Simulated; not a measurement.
**CH4Cl2SeSn: a spread of methods and bases**

Aim: run CH4Cl2SeSn under a spread of inputs, and see what each costs and gives.

Computed with an electronic-structure code, Gaussian basis. Level: the settings change from run to run.

## 1. The molecule

The geometry comes from an earlier relaxation with PBE0-D4 in a triple-zeta def2 set; it is a stationary point, not always the lowest conformer. Sn takes a core potential in def2 sets; no spin-orbit term is included.

9 atoms, charge 0, spin multiplicity 1.

Atoms are counted from 1 here; the program's logs count them from 0.

Bond lengths: C1–Se2 1.961 Å, C1–H6 1.087 Å, C1–H7 1.087 Å, C1–H8 1.089 Å, Se2–Sn3 2.488 Å, Sn3–Cl4 2.325 Å, Sn3–Cl5 2.325 Å, Sn3–H9 1.697 Å. Angles: Se2–C1–H6 110.1°, Se2–C1–H7 110.1°, Se2–C1–H8 105.5°, H6–C1–H7 111.2°, H6–C1–H8 109.9°, H7–C1–H8 109.9°, C1–Se2–Sn3 95.4°, Se2–Sn3–Cl4 108.8°, Se2–Sn3–Cl5 108.8°, Se2–Sn3–H9 116.5°, Cl4–Sn3–Cl5 103.4°, Cl4–Sn3–H9 109.3°, Cl5–Sn3–H9 109.3°.

## 2. SVWN5/def2-SVPD

Options: coordinates scaled by 1.25.

Input file in.yaml:

```yaml
crystal:
  periodic: [false, false, false]
  atoms:
    - {symbol: C, position_ang: [-1.533993, -0.052157, 1.419210]}
    - {symbol: Se, position_ang: [0.288182, 1.582897, 1.302037]}
    - {symbol: Sn, position_ang: [1.641215, 0.337940, -1.206716]}
    - {symbol: Cl, position_ang: [2.229043, -2.455521, -0.662909]}
    - {symbol: Cl, position_ang: [-0.309481, 0.209238, -3.356810]}
    - {symbol: H, position_ang: [-2.287017, 0.005051, 0.288992]}
    - {symbol: H, position_ang: [-1.030642, -1.300159, 1.611082]}
    - {symbol: H, position_ang: [-2.283025, 0.315736, 2.494090]}
    - {symbol: H, position_ang: [3.396218, 1.299225, -1.910350]}
basis:
  gaussian: {orbitals: def2-SVPD}
hamiltonian: {xc: {name: SVWN5}}
output: {forces: true}
```

Command:

```bash
> dft run in.yaml --threads 2 --pin off --events-out ev --progress --plain --max-ram 32768MiB --backend cpu
```

The program printed, cut to the lines that bear on the results:

```text
Functional definition: SVWN5
  name "SVWN5"
  cite "Dirac, Proc. Camb. Phil. Soc. 26, 376 (1930) doi:10.1017/S0305004100016108"
  cite "Slater, Phys. Rev. 81, 385 (1951) doi:10.1103/PhysRev.81.385"
  cite "Vosko, Wilk & Nusair, Can. J. Phys. 58, 1200 (1980) doi:10.1139/p80-159"
[...]
1781 factors; their error is unknown
[...]
mean field -97115.80276555 eV, -3568.9399241785 hartree, gradient 1.7e-5 eV, S^2 0.000000; 0 other end points of the search recorded, 0 dependent functions left out
[...]
reference -97115.80283070 eV, -3568.9399265726 hartree; 50, 50 occupied and 129, 129 virtual orbitals, 1781 factors
Total energy: -97115.80283070 eV, -3568.9399265726 hartree
Atom 0 at    -1.533993    -0.052157     1.419210 Å, force    -1.326202    -1.029955     0.243528 eV/Å
Atom 1 at     0.288182     1.582897     1.302037 Å, force    -1.402607    -2.814161    -1.441934 eV/Å
Atom 2 at     1.641215     0.337940    -1.206716 Å, force    -0.416675    -0.673972    -0.273260 eV/Å
Atom 3 at     2.229043    -2.455521    -0.662909 Å, force    -0.473538     2.297281    -0.436802 eV/Å
Atom 4 at    -0.309481     0.209238    -3.356810 Å, force     1.601503     0.119284     1.764418 eV/Å
Atom 5 at    -2.287017     0.005051     0.288992 Å, force     2.529094     0.005680     3.426245 eV/Å
Atom 6 at    -1.030642    -1.300159     1.611082 Å, force    -1.317221     4.001322    -0.621679 eV/Å
Atom 7 at    -2.283025     0.315736     2.494090 Å, force     2.472452    -0.952277    -3.289162 eV/Å
Atom 8 at     3.396218     1.299225    -1.910350 Å, force    -1.666806    -0.953201     0.628645 eV/Å
Dipole moment:    -0.023222     0.610129     0.628694 e Å
```

Run time: 3.4 s. Hardware: 2 threads of AMD EPYC 7R13, shared host; peak memory 0.35 GiB.

Largest force 4.259 eV/Å, dipole 4.21 D.

## 3. wB97/def2-TZVP

Set apart from the defaults: atoms shaken by 0.08 Å, a grid of angular degree 47.

Input file in.yaml:

```yaml
crystal:
  periodic: [false, false, false]
  atoms:
    - {symbol: C, position_ang: [-1.421336, -0.058453, 1.128449]}
    - {symbol: Se, position_ang: [0.219027, 1.199057, 0.997911]}
    - {symbol: Sn, position_ang: [1.263186, 0.277795, -0.901837]}
    - {symbol: Cl, position_ang: [1.722557, -1.907598, -0.459231]}
    - {symbol: Cl, position_ang: [-0.289444, 0.082027, -2.732707]}
    - {symbol: H, position_ang: [-1.862980, 0.060324, 0.285660]}
    - {symbol: H, position_ang: [-0.698370, -1.043215, 1.392907]}
    - {symbol: H, position_ang: [-1.783504, 0.394636, 2.087478]}
    - {symbol: H, position_ang: [2.671929, 1.097265, -1.564921]}
basis:
  gaussian: {orbitals: def2-TZVP, final_grid: {core_spheres: 20, valence_spheres: 16, degree: 47}}
hamiltonian: {xc: {name: wB97}}
output: {forces: true}
```

The command is unchanged.

The program printed, cut to the lines that bear on the results:

```text
Functional definition: wB97
  name "wB97"
  cite "Chai & Head-Gordon, J. Chem. Phys. 128, 084106 (2008) doi:10.1063/1.2834918"
  cite "Becke, J. Chem. Phys. 107, 8554 (1997) doi:10.1063/1.475007"
[...]
  # The coefficients of nought are those of the uniform gas.
[...]
      + integral(e_c_pw_opposite_spin*poly(b97_u_opposite, 1, cos1, cos2, cos3, cos4))
1643 factors; their error is unknown
453 factors; integrals over basis functions are off by at most 2.9e-5 eV
[...]
mean field -97336.63087200 eV, -3577.0552074078 hartree, gradient 6.6e-5 eV, S^2 0.000000; 0 other end points of the search recorded, 0 dependent functions left out
[...]
reference -97336.63086028 eV, -3577.0552069773 hartree; 50, 50 occupied and 177, 177 virtual orbitals, 1643 factors
Total energy: -97336.63086028 eV, -3577.0552069773 hartree
Atom 0 at    -1.421336    -0.058453     1.128449 Å, force     7.885755    -1.517730     7.738425 eV/Å
Atom 1 at     0.219027     1.199057     0.997911 Å, force    -1.421129     0.756758     1.248992 eV/Å
Atom 2 at     1.263186     0.277795    -0.901837 Å, force     0.653994     0.116960    -2.673943 eV/Å
Atom 3 at     1.722557    -1.907598    -0.459231 Å, force     0.184239    -0.600932     0.080224 eV/Å
Atom 4 at    -0.289444     0.082027    -2.732707 Å, force     0.628066     0.124834     0.840510 eV/Å
Atom 5 at    -1.862980     0.060324     0.285660 Å, force    -3.563895     0.194492    -5.421797 eV/Å
Atom 6 at    -0.698370    -1.043215     1.392907 Å, force    -3.109378     2.227996    -1.073630 eV/Å
Atom 7 at    -1.783504     0.394636     2.087478 Å, force    -0.490786    -0.832499    -1.177849 eV/Å
Atom 8 at     2.671929     1.097265    -1.564921 Å, force    -0.766867    -0.469879     0.439067 eV/Å
Dipole moment:    -0.039209     0.264466     0.502540 e Å
```

Wall time 11 s (2 threads of AMD EPYC 7R13, shared host); peak memory 0.6 GiB.

Largest force 11.152 eV/Å, dipole 2.73 D.

## 4. r2SCAN/def2-TZVP

Set apart from the defaults: coordinates scaled by 1.25, the search for lower states set to off.

Input file in.yaml:

```yaml
crystal:
  periodic: [false, false, false]
  atoms:
    - {symbol: C, position_ang: [-1.533993, -0.052157, 1.419210]}
    - {symbol: Se, position_ang: [0.288182, 1.582897, 1.302037]}
    - {symbol: Sn, position_ang: [1.641215, 0.337940, -1.206716]}
    - {symbol: Cl, position_ang: [2.229043, -2.455521, -0.662909]}
    - {symbol: Cl, position_ang: [-0.309481, 0.209238, -3.356810]}
    - {symbol: H, position_ang: [-2.287017, 0.005051, 0.288992]}
    - {symbol: H, position_ang: [-1.030642, -1.300159, 1.611082]}
    - {symbol: H, position_ang: [-2.283025, 0.315736, 2.494090]}
    - {symbol: H, position_ang: [3.396218, 1.299225, -1.910350]}
basis:
  gaussian: {orbitals: def2-TZVP}
hamiltonian: {xc: {name: r2SCAN}}
scf: {lower_state_search: off}
output: {forces: true}
```

Launched as before.

The program printed, cut to the lines that bear on the results:

```text
Functional definition: r2SCAN
  name "r2SCAN"
  cite "Furness, Kaplan, Ning, Perdew & Sun, J. Phys. Chem. Lett. 11, 8208 (2020) doi:10.1021/acs.jpclett.0c02405"
  cite "Furness, Kaplan, Ning, Perdew & Sun, J. Phys. Chem. Lett. 11, 9248 (2020) doi:10.1021/acs.jpclett.0c03077"
  parent r2scan
[...]
1643 factors; their error is unknown
[...]
mean field -97325.55307118 eV, -3576.6481057365 hartree, gradient 8.7e-6 eV, S^2 0.000000; 0 other end points of the search recorded, 0 dependent functions left out
[...]
reference -97325.55308627 eV, -3576.6481062913 hartree; 50, 50 occupied and 177, 177 virtual orbitals, 1643 factors
Total energy: -97325.55308627 eV, -3576.6481062913 hartree
Atom 0 at    -1.533993    -0.052157     1.419210 Å, force    -1.643648    -1.285926     0.292681 eV/Å
Atom 1 at     0.288182     1.582897     1.302037 Å, force    -1.305980    -2.739824    -1.460305 eV/Å
Atom 2 at     1.641215     0.337940    -1.206716 Å, force    -0.291542    -0.663229    -0.380708 eV/Å
Atom 3 at     2.229043    -2.455521    -0.662909 Å, force    -0.480813     2.370148    -0.453084 eV/Å
Atom 4 at    -0.309481     0.209238    -3.356810 Å, force     1.656782     0.126472     1.814808 eV/Å
Atom 5 at    -2.287017     0.005051     0.288992 Å, force     2.700331    -0.015430     3.691608 eV/Å
Atom 6 at    -1.030642    -1.300159     1.611082 Å, force    -1.442662     4.288477    -0.668261 eV/Å
Atom 7 at    -2.283025     0.315736     2.494090 Å, force     2.640012    -1.039199    -3.534203 eV/Å
Atom 8 at     3.396218     1.299225    -1.910350 Å, force    -1.832480    -1.041489     0.697463 eV/Å
Dipole moment:    -0.041952     0.607354     0.643615 e Å
Checks for a lower state left out: stability, starts, cluster_reference, orbital_swaps, neighbouring_geometries, increment
```

Wall time 6 s (2 threads of AMD EPYC 7R13, shared host); peak memory 0.35 GiB.

Largest force 4.574 eV/Å, dipole 4.26 D.

## 5. wB97X/def2-mTZVP

Options: coordinates scaled by 0.92.

Input file in.yaml:

```yaml
crystal:
  periodic: [false, false, false]
  atoms:
    - {symbol: C, position_ang: [-1.129019, -0.038388, 1.044539]}
    - {symbol: Se, position_ang: [0.212102, 1.165012, 0.958299]}
    - {symbol: Sn, position_ang: [1.207934, 0.248724, -0.888143]}
    - {symbol: Cl, position_ang: [1.640576, -1.807264, -0.487901]}
    - {symbol: Cl, position_ang: [-0.227778, 0.153999, -2.470613]}
    - {symbol: H, position_ang: [-1.683245, 0.003718, 0.212698]}
    - {symbol: H, position_ang: [-0.758553, -0.956917, 1.185756]}
    - {symbol: H, position_ang: [-1.680306, 0.232382, 1.835650]}
    - {symbol: H, position_ang: [2.499616, 0.956230, -1.406017]}
basis:
  gaussian: {orbitals: def2-mTZVP}
hamiltonian: {xc: {name: wB97X}}
output: {forces: true}
```

Same command.

The program printed, cut to the lines that bear on the results:

```text
Functional definition: wB97X
  name "wB97X"
  cite "Chai & Head-Gordon, J. Chem. Phys. 128, 084106 (2008) doi:10.1063/1.2834918"
  cite "Becke, J. Chem. Phys. 107, 8554 (1997) doi:10.1063/1.475007"
[...]
  # The coefficients of nought are those of the uniform gas.
[...]
      + exact_x_lr(omega)
[...]
      + integral(e_c_pw_opposite_spin*poly(b97_u_opposite, 1, cos1, cos2, cos3, cos4))
1447 factors; integrals over basis functions are off by at most 9.4e-4 eV
383 factors; integrals over basis functions are off by at most 3.7e-6 eV
[...]
mean field -97332.11360535 eV, -3576.8892009204 hartree, gradient 3.3e-5 eV, S^2 0.000000; 0 other end points of the search recorded, 0 dependent functions left out
[...]
reference -97332.11356900 eV, -3576.8891995847 hartree; 50, 50 occupied and 97, 97 virtual orbitals, 1447 factors
Total energy: -97332.11356900 eV, -3576.8891995847 hartree
Atom 0 at    -1.129019    -0.038388     1.044539 Å, force     0.264458     0.233824    -0.022622 eV/Å
Atom 1 at     0.212102     1.165012     0.958299 Å, force     1.407203     4.268779     2.871828 eV/Å
Atom 2 at     1.207934     0.248724    -0.888143 Å, force     1.731952     1.918162     0.262151 eV/Å
Atom 3 at     1.640576    -1.807264    -0.487901 Å, force     1.017195    -4.588240     0.893566 eV/Å
Atom 4 at    -0.227778     0.153999    -2.470613 Å, force    -3.185604    -0.178081    -3.564736 eV/Å
Atom 5 at    -1.683245     0.003718     0.212698 Å, force    -2.357833    -0.037682    -3.099629 eV/Å
Atom 6 at    -0.758553    -0.956917     1.185756 Å, force     1.143890    -3.676119     0.586525 eV/Å
Atom 7 at    -1.680306     0.232382     1.835650 Å, force    -2.326547     0.760715     2.961720 eV/Å
Atom 8 at     2.499616     0.956230    -1.406017 Å, force     2.305285     1.298643    -0.888803 eV/Å
Dipole moment:    -0.065736     0.154809     0.217428 e Å
```

It took 12 s on 2 threads of AMD EPYC 7R13, shared host; peak memory 0.65 GiB.

Largest force 5.334 eV/Å, dipole 1.32 D.

[end of part 1 of 2]
